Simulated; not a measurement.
# BGeP (singlet): trial inputs and their diagnosis at a displaced geometry (v2)

2 inputs are run for BGeP (singlet) as typed; the log has to tell whether the result can be used and what must change.

Method: the settings change from run to run; program: unnamed code, Gaussian basis.

36 further runs of the same task are left out: 1 for a known fault of the program, 21 that didn't finish, 14 set aside as unsound or not needed.

## 1. What is computed

The geometry is a PBE0/def2-TZVP stationary point (not a proven minimum) with its atoms shifted at random (size 0.100 Å). No spin-orbit coupling is included. The filled d shell of Ge may be among the frozen orbitals whatever the setting's name suggests; the logs give the count.

3 atoms, charge 0, spin multiplicity 1.

Atoms are counted from 1 here; the program's logs count them from 0.

Bond lengths: B1–P2 1.909 Å, P2–Ge3 2.150 Å. Angles: B1–P2–Ge3 98.0°.

Coordinates:

```xyz
3
charge 0, multiplicity 1
B     0.1007   -1.1348    2.0523
P    -0.0642    0.5755    1.2214
Ge    0.0124   -0.0765   -0.8263
```

## 2. Attempt 1

Contents of in.yaml:

```yaml
crystal:
  periodic: [false, false, false]
  atoms:
    - {symbol: B, position_ang: [0.053267, -0.600527, 1.086083]}
    - {symbol: P, position_ang: [-0.033984, 0.304577, 0.646388]}
    - {symbol: Ge, position_ang: [0.006563, -0.040495, -0.437262]}
basis:
  gaussian: {orbitals: cc-pVDZ}
magnetization: {spin_polarized: false}
correlation: {method: ccsd, electrons: outside_noble_gas}
```

Started as:

```bash
dft run in.yaml --threads 1 --pin off --events-out ev --progress --plain --max-ram 2393MiB
```

What it wrote:

```text
Functional definition: HF
  name "HF"
  cite "Fock, Z. Phys. 61, 126 (1930) doi:10.1007/BF01340294"
  parent pbe
  exchange = exact_x
  correlation = 0
662 factors; integrals over basis functions are off by at most 2.3e-4 eV
mean field evaluation 1: about -66322.7001 eV, gradient 3.9e1 eV
mean field evaluation 2: about -66323.1389 eV, gradient 3.8e1 eV
mean field evaluation 4: about -66327.4656 eV, gradient 2.1e0 eV
mean field evaluation 8: about -66327.5118 eV, gradient 1.9e-1 eV
mean field evaluation 16: about -66325.7434 eV, gradient 2.3e1 eV
mean field evaluation 32: about -66326.2383 eV, gradient 3.0e-5 eV
mean field evaluation 64: about -66326.2269 eV, gradient 6.2e-1 eV
mean field evaluation 96: about -66326.2383 eV, gradient 9.1e-4 eV
mean field evaluation 128: about -66316.4843 eV, gradient 3.0e1 eV
mean field evaluation 160: about -66321.0688 eV, gradient 2.3e1 eV
mean field evaluation 192: about -66327.5125 eV, gradient 1.4e-2 eV
mean field -66327.51254646 eV, -2437.4911276796 hartree, gradient 1.5e-6 eV, S^2 0.000000; 6 other end points of the search recorded, 0 dependent functions left out; unrestricted orbitals would lower it
mean field evaluation 224: about -66327.0842 eV, gradient 6.3e-1 eV
mean field evaluation 256: about -66327.4656 eV, gradient 1.5e0 eV
mean field evaluation 288: about -66327.5270 eV, gradient 2.1e-1 eV
mean field evaluation 320: about -66328.8448 eV, gradient 3.1e-1 eV
mean field evaluation 352: about -66327.4947 eV, gradient 1.2e0 eV
mean field evaluation 384: about -66327.4780 eV, gradient 1.1e0 eV
determinant -66327.51254646 eV, -2437.4911276796 hartree, with singles and doubles -66334.31089739 eV, -2437.7409624683 hartree
determinant -66326.23830118 eV, -2437.4443000294 hartree, with singles and doubles -66333.13086357 eV, -2437.6975970253 hartree
unrestricted determinant -66328.84667865 eV, -2437.5401561332 hartree, S^2 1.0155
20 core orbitals not correlated: weight in the atoms' cores, before any rotation towards them, 0.993 or more for the frozen orbitals, at most 0.005 for the correlated occupied ones
reference -66327.51254646 eV, -2437.4911276796 hartree; 6, 6 occupied and 33, 33 virtual orbitals, 662 factors
second order -6.00810646 eV of doubles, -0.00000000 eV of singles
cycle   1  -6.79771658 eV  change    6.3e-4 eV  update   5.7e-3
cycle   2  -6.80050774 eV  change   -2.8e-3 eV  update   4.7e-3
cycle   3  -6.79931682 eV  change    1.2e-3 eV  update   3.4e-3
cycle   4  -6.79986393 eV  change   -5.5e-4 eV  update   1.8e-3
cycle   5  -6.80169543 eV  change   -1.8e-3 eV  update   6.0e-4
cycle   6  -6.80232143 eV  change   -6.3e-4 eV  update   2.2e-4
cycle   7  -6.80217043 eV  change    1.5e-4 eV  update   1.2e-4
cycle   8  -6.80208613 eV  change    8.4e-5 eV  update   5.3e-5
cycle   9  -6.80208841 eV  change   -2.3e-6 eV  update   2.5e-5
cycle  10  -6.80209676 eV  change   -8.4e-6 eV  update   9.8e-6
Total energy: -66334.31464322 eV, -2437.7411001250 hartree
```

It took 33 s on 1 thread of AMD EPYC, shared host.

What is wrong: The run converged, which proves nothing about the input. The coordinates are scaled by the bohr-ångström factor. The shortest distance is 1.01 Å, against 1.91 Å in the geometry of step 1. Its energy belongs to another geometry. Fix: restore the coordinates in ångström.

## 3. Attempt 2

Contents of in.yaml:

```yaml
crystal:
  periodic: [false, false, false]
  atoms:
    - {symbol: B, position_ang: [0.100656, -1.134783, 2.052311]}
    - {symbol: P, position_ang: [-0.064218, 0.575542, 1.221443]}
    - {symbol: Ge, position_ang: [0.012402, -0.076522, -0.826269]}
basis:
  gaussian: {orbitals: cc-pVDZ, fitting: {mean_field: def2-universal-jkfit}}
magnetization: {spin_polarized: true, initial_magnetization: 6}
hamiltonian: {xc: {name: r2SCAN}}
correlation: {method: bccd_t, electrons: outside_noble_gas, diis_vectors: 12}
scf: {lower_state_search: light}
```

Launched as before.

What it wrote:

```text
Functional definition: r2SCAN
  name "r2SCAN"
  cite "Furness, Kaplan, Ning, Perdew & Sun, J. Phys. Chem. Lett. 11, 8208 (2020) doi:10.1021/acs.jpclett.0c02405"
  cite "Furness, Kaplan, Ning, Perdew & Sun, J. Phys. Chem. Lett. 11, 9248 (2020) doi:10.1021/acs.jpclett.0c03077"
  parent r2scan
  parameter k0 = 0.174
  parameter k1 = 0.065
  parameter a1 = 4.9479
  exchange = r2scan_x(k0 = k0, k1 = k1, a1 = a1)
  correlation = r2scan_c
469 factors; integrals over basis functions are off by at most 3.1e-2 eV
mean field evaluation 1: about -66470.1643 eV, gradient 1.3e1 eV
mean field evaluation 2: about -66470.1673 eV, gradient 1.3e1 eV
mean field evaluation 4: about -66471.9151 eV, gradient 2.2e0 eV
mean field evaluation 8: about -66471.9718 eV, gradient 1.1e-1 eV
mean field evaluation 16: about -66471.9742 eV, gradient 1.9e-4 eV
mean field evaluation 32: about -66471.8121 eV, gradient 2.2e-6 eV
mean field evaluation 64: about -66471.8575 eV, gradient 2.2e0 eV
mean field evaluation 96: about -66471.8121 eV, gradient 7.5e-3 eV
mean field -66471.97418815 eV, -2442.7999950923 hartree, gradient 4.8e-6 eV, S^2 12.006202; 9 other end points of the search recorded, 0 dependent functions left out
20 core orbitals not correlated: weight in the atoms' cores, before any rotation towards them, 0.998 or more for the frozen orbitals, at most 0.001 for the correlated occupied ones
reference -66409.04582906 eV, -2440.4874205498 hartree; 9, 3 occupied and 30, 36 virtual orbitals, 469 factors
second order -5.10317742 eV of doubles, -0.26432303 eV of singles
cycle   1  -5.81128528 eV  change   -4.4e-1 eV  update   7.2e-2
cycle   2  -5.98594223 eV  change   -1.7e-1 eV  update   3.1e-2
cycle   3  -6.05360038 eV  change   -6.8e-2 eV  update   1.7e-2
cycle   4  -6.06199847 eV  change   -8.4e-3 eV  update   1.1e-2
cycle   5  -6.06387196 eV  change   -1.9e-3 eV  update   6.8e-3
cycle   6  -6.06162416 eV  change    2.2e-3 eV  update   3.5e-3
cycle   7  -6.06195556 eV  change   -3.3e-4 eV  update   1.6e-3
cycle   8  -6.06168031 eV  change    2.8e-4 eV  update   6.7e-4
cycle   9  -6.06157493 eV  change    1.1e-4 eV  update   3.2e-4
cycle  10  -6.06157120 eV  change    3.7e-6 eV  update   1.3e-4
cycle  11  -6.06155687 eV  change    1.4e-5 eV  update   5.6e-5
cycle  12  -6.06156678 eV  change   -9.9e-6 eV  update   2.4e-5
cycle  13  -6.06155800 eV  change    8.8e-6 eV  update   8.2e-6
perturbative correction -0.24819725 eV, -0.0091210806 hartree
Total energy: -66415.35558430 eV, -2440.7192997782 hartree
```

Run time: 50 s. Hardware: 1 thread of AMD EPYC, shared host.

What is wrong: The run converged, which proves nothing about the input. Far too many unpaired electrons are asked for. Its energy belongs to the state of multiplicity 7, not to the singlet that was meant. Fix: set initial_magnetization to that of the wanted state.

## 4. Summary

| attempt | level | ended | cause | time |
| --- | --- | --- | --- | --- |
| 1 | CCSD on RHF/cc-pVDZ | converged | the coordinates are scaled by the bohr-ångström factor | 33 s |
| 2 | BCCD(T)/cc-pVDZ | converged | far too many unpaired electrons are asked for | 50 s |

2 converged. The input that converges on a wrong geometry or spin is the dangerous one: no error points at it, so geometry and ⟨S²⟩ have to be checked.
